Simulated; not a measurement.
# Sr: a strain scan

This session takes Sr and sets out to see how energy and stress answer to the strain pattern (0, 0, 1, 0, 0, 0).

This is Sr in the hcp structure; at room conditions it is fcc.

Program: an electronic-structure code. Level of theory: DFT PBE, scalar-relativistic, plane waves, PAW. These are calculated values, not measurements.

## 1. Starting point

The structure is hexagonal, space group P6_3/mmc (No. 194). Conventional cell: a = 4.310 Å, b = 4.310 Å, c = 7.050 Å, α = 90.00°, β = 90.00°, γ = 120.00°. Around Sr (site symmetry -6m2) lie 12 Sr at 4.31 Å.

Coordinates:

```cif
data_structure
_symmetry_space_group_name_H-M 'P6_3/mmc'
_symmetry_Int_Tables_number 194
_cell_length_a 4.3100
_cell_length_b 4.3100
_cell_length_c 7.0500
_cell_angle_alpha 90.000
_cell_angle_beta 90.000
_cell_angle_gamma 120.000
_cell_volume 113.42
loop_
_atom_site_label
_atom_site_type_symbol
_atom_site_symmetry_multiplicity
_atom_site_Wyckoff_symbol
_atom_site_fract_x
_atom_site_fract_y
_atom_site_fract_z
_atom_site_occupancy
Sr1 Sr 2 c 0.33333 0.66667 0.25000 1
```

No relaxation comes first: the listed cell is the starting point.

## 2. The reference cell

The reference gives a free energy of -7088.4473 eV, pressure -0.29 GPa, largest force 0.000 eV/Å and gap on the mesh none (metal). It was computed beforehand with the settings of the runs below.

## 3. Setting up a strain scan

The cell is strained by ε times the Voigt pattern (0, 0, 1, 0, 0, 0) (xx, yy, zz, yz, xz, xy; engineering shear), with fractional coordinates fixed (clamped ions). The stress on the pattern is the sum of the stress components weighted by it, tension positive.

## 4. Point ε = -0.0200

Contents of input.yaml:

```yaml
crystal:
  lattice:
    - [4.3100002207, 0.0, 0.0]
    - [-2.1550001104, 3.7325696814, 0.0]
    - [0.0, 0.0, 6.909]
  atoms:
    - { symbol: Sr, position: [0.3333333333, 0.6666666667, 0.25] }
    - { symbol: Sr, position: [0.6666666667, 0.3333333333, 0.75] }
basis:
  ecutwfc: 420
kpoints:
  mp_grid: { grid: [15, 15, 8] }
hamiltonian:
  xc: pbe
scf:
  occupations: { method: gaussian, width: 0.15 }
output:
  forces: true
  stress: true
  eigenvalues: true
```

Output (excerpt; [...] marks lines left out):

```text
Warning: RAYON_NUM_THREADS=1 ignored (pool sized by the plan → 1); use --threads N
[...]
Pseudopotentials: kind: paw
Pseudopotential: Sr, paw, valence charge 10, recommended cutoff 420 eV (normal), Sr.paw
Functional definition: PBE
[...]
Crystal: 2 atoms, lattice volume = 111.148 Å³
Basis set: ecut = 420 eV, 2177 PW (Γ), exchange–correlation on 60×60×96 points (8 copies of the dense FFT grid, shifted against one another)
Bands: 14, of which v1, the nominal top of the filled ones, is band 10 counted from 1 (9 counted from 0)
Symmetry: 24 space group operations
Space group: P63/mmc (ITA 194), of the structure as read, at distance tolerance 4.8e-5 Å
k-points: 135 of 1800
[...]
SCF iter   1: F=—  HF=-7088.447571 eV  |F-HF|=—  |Δ(HF+E_count)|=         —  Δρ=1.65e-3  dr2=7.76e-3  ethr=1.77e-3  ⟨swp⟩=8.6  Hψ=13846  notcnv=0
[...]
SCF iter   6: F=-7088.447179 eV  HF=-7088.447179 eV  |F-HF|=6.41e-9  |Δ(HF+E_count)|=   6.52e-8  Δρ=4.81e-6  dr2=3.23e-8  ethr=5.00e-10  ⟨swp⟩=7.4  Hψ=10912  notcnv=0
[...]
SCF converged after 6 iterations
Free energy (F): -7088.447179 eV
[...]
E sigma→0 (E₀):  -7088.433059 eV
Entropy (-TS):   -0.028240 eV (-14.120 meV/atom)
Fermi energy:    5.025509 eV
[...]
--- Forces (eV/Å), atoms counted from 1 ---
  atom   1  Sr     0.00000000     0.00000000     0.00000000
  atom   2  Sr     0.00000000    -0.00000000     0.00000000
[...]
--- Stress (GPa, compression-positive) ---
       -0.216885      -0.000000      -0.000000
       -0.000000      -0.216885       0.000000
       -0.000000       0.000000       0.263218
  P = ⅓ Tr σ = -0.0569 GPa (-0.569 kbar)
--- Band table (eV; the first three rows and the last of 135) ---
  k-point 0: bands = ["-31.6022", "-31.5878", "-13.6883", "-13.5244", "-13.5244", "-13.4955", "-13.4955", "-13.4901", "1.3673", "3.9309", "5.1156", "7.2732", "7.2732", "7.3982"]
[...]
```

Wall time 8.3 s (1 thread of an Arm CPU, shared host); peak memory 0.44 GiB.

## 5. Point ε = 0.0150

Edit input.yaml of step 4 so:

```diff
@@ -4,3 +4,3 @@
     - [-2.1550001104, 3.7325696814, 0.0]
-    - [0.0, 0.0, 6.909]
+    - [0.0, 0.0, 7.15575]
   atoms:
```

Output (excerpt; [...] marks lines left out):

```text
Warning: RAYON_NUM_THREADS=1 ignored (pool sized by the plan → 1); use --threads N
[...]
[... 3 set-up lines as earlier in the session ...]
[...]
Crystal: 2 atoms, lattice volume = 115.117 Å³
Basis set: ecut = 420 eV, 2237 PW (Γ), exchange–correlation on 60×60×96 points (8 copies of the dense FFT grid, shifted against one another)
Bands: 14, of which v1, the nominal top of the filled ones, is band 10 counted from 1 (9 counted from 0)
[... 1 set-up line as earlier in the session ...]
Space group: P63/mmc (ITA 194), of the structure as read, at distance tolerance 4.9e-5 Å
k-points: 135 of 1800
[...]
SCF iter   1: F=—  HF=-7088.443160 eV  |F-HF|=—  |Δ(HF+E_count)|=         —  Δρ=1.64e-3  dr2=7.80e-3  ethr=1.77e-3  ⟨swp⟩=8.7  Hψ=13892  notcnv=0
[...]
SCF iter   6: F=-7088.442874 eV  HF=-7088.442874 eV  |F-HF|=1.15e-8  |Δ(HF+E_count)|=   5.59e-8  Δρ=4.70e-6  dr2=4.30e-8  ethr=5.00e-10  ⟨swp⟩=7.4  Hψ=10865  notcnv=0
[...]
SCF converged after 6 iterations
Free energy (F): -7088.442874 eV
[...]
E sigma→0 (E₀):  -7088.428974 eV
Entropy (-TS):   -0.027799 eV (-13.899 meV/atom)
Fermi energy:    4.774677 eV
[...]
--- Forces (eV/Å), atoms counted from 1 ---
  atom   1  Sr    -0.00000000     0.00000000    -0.00000000
  atom   2  Sr     0.00000000    -0.00000000     0.00000000
[...]
--- Stress (GPa, compression-positive) ---
       -0.371841      -0.000000      -0.000000
       -0.000000      -0.371841       0.000000
       -0.000000       0.000000      -0.594304
  P = ⅓ Tr σ = -0.4460 GPa (-4.460 kbar)
--- Band table (eV; the first three rows and the last of 135) ---
  k-point 0: bands = ["-31.9130", "-31.9027", "-13.9665", "-13.8312", "-13.8312", "-13.8102", "-13.8102", "-13.8075", "1.1851", "3.6084", "4.7123", "6.9520", "7.0433", "7.0433"]
[...]
```

Wall time 8.4 s (1 thread of an Arm CPU, shared host); peak memory 0.45 GiB.

## 6. At ε = -0.0100

Edit input.yaml of step 5 so:

```diff
@@ -4,3 +4,3 @@
     - [-2.1550001104, 3.7325696814, 0.0]
-    - [0.0, 0.0, 7.15575]
+    - [0.0, 0.0, 6.9795]
   atoms:
```

Output (excerpt; [...] marks lines left out):

```text
Warning: RAYON_NUM_THREADS=1 ignored (pool sized by the plan → 1); use --threads N
[...]
[... 3 set-up lines as earlier in the session ...]
[...]
Crystal: 2 atoms, lattice volume = 112.282 Å³
Basis set: ecut = 420 eV, 2189 PW (Γ), exchange–correlation on 60×60×96 points (8 copies of the dense FFT grid, shifted against one another)
Bands: 14, of which v1, the nominal top of the filled ones, is band 10 counted from 1 (9 counted from 0)
[... 2 set-up lines as earlier in the session ...]
k-points: 135 of 1800
[...]
SCF iter   1: F=—  HF=-7088.448579 eV  |F-HF|=—  |Δ(HF+E_count)|=         —  Δρ=1.66e-3  dr2=7.83e-3  ethr=1.77e-3  ⟨swp⟩=8.7  Hψ=13881  notcnv=0
[...]
SCF iter   6: F=-7088.448132 eV  HF=-7088.448132 eV  |F-HF|=7.53e-9  |Δ(HF+E_count)|=   6.48e-8  Δρ=5.20e-6  dr2=3.60e-8  ethr=5.00e-10  ⟨swp⟩=7.4  Hψ=10940  notcnv=0
[...]
SCF converged after 6 iterations
Free energy (F): -7088.448132 eV
[...]
E sigma→0 (E₀):  -7088.434014 eV
Entropy (-TS):   -0.028236 eV (-14.118 meV/atom)
Fermi energy:    4.952820 eV
[...]
--- Forces (eV/Å), atoms counted from 1 ---
  atom   1  Sr     0.00000000     0.00000000    -0.00000000
  atom   2  Sr    -0.00000000    -0.00000000     0.00000000
[...]
--- Stress (GPa, compression-positive) ---
       -0.267454      -0.000000       0.000000
        0.000000      -0.267454       0.000000
        0.000000       0.000000       0.007790
  P = ⅓ Tr σ = -0.1757 GPa (-1.757 kbar)
--- Band table (eV; the first three rows and the last of 135) ---
  k-point 0: bands = ["-31.6925", "-31.6794", "-13.7686", "-13.6136", "-13.6136", "-13.5872", "-13.5872", "-13.5824", "1.3137", "3.8383", "4.9954", "7.2069", "7.2069", "7.2678"]
[...]
```

Wall time 8.4 s (1 thread of an Arm CPU, shared host); peak memory 0.44 GiB.

## 7. At ε = 0.0050

Edit input.yaml of step 6 so:

```diff
@@ -4,3 +4,3 @@
     - [-2.1550001104, 3.7325696814, 0.0]
-    - [0.0, 0.0, 6.9795]
+    - [0.0, 0.0, 7.08525]
   atoms:
```

Output (excerpt; [...] marks lines left out):

```text
[...]
SCF converged after 6 iterations
Free energy (F): -7088.446252 eV
[...]
E sigma→0 (E₀):  -7088.432250 eV
Entropy (-TS):   -0.028004 eV (-14.002 meV/atom)
Fermi energy:    4.845134 eV
[...]
--- Forces (eV/Å), atoms counted from 1 ---
  atom   1  Sr    -0.00000000    -0.00000000     0.00000000
  atom   2  Sr     0.00000000     0.00000000     0.00000000
[...]
--- Stress (GPa, compression-positive) ---
       -0.333758      -0.000000       0.000000
       -0.000000      -0.333758       0.000000
        0.000000       0.000000      -0.359011
  P = ⅓ Tr σ = -0.3422 GPa (-3.422 kbar)
--- Band table (eV; the first three rows and the last of 135) ---
  k-point 0: bands = ["-31.8258", "-31.8144", "-13.8878", "-13.7451", "-13.7451", "-13.7221", "-13.7221", "-13.7184", "1.2356", "3.7001", "4.8227", "7.0766", "7.1083", "7.1083"]
[...]
```

Run time: 8.4 s. Hardware: 1 thread of an Arm CPU, shared host; peak memory 0.44 GiB.

## 8. Results of the scan

All points in order; energies are free energies above the reference cell:

```
      ε  ΔE (meV/atom)  stress on the pattern (GPa)  pressure (GPa)
-0.0200            0.1                        -0.26            -0.1
-0.0100           -0.4                        -0.01            -0.2
 0.0000            0.0                         0.24            -0.3
 0.0050            0.5                         0.36            -0.3
 0.0150            2.2                         0.59            -0.4
```

## 9. Summary of results

```
                                                              quantity   value
slope of the stress at ε = 0, from the points at -0.0100, 0 and 0.0050  24 GPa
```

**Reading.** The slope of the stress at zero strain, 24 GPa, estimates C33 with clamped ions in this Cartesian frame; letting the atoms relax could not make it stiffer. The energy drops below the reference, by 0.4 meV/atom at ε = -0.0100; the cell was taken as given and not relaxed at this level.
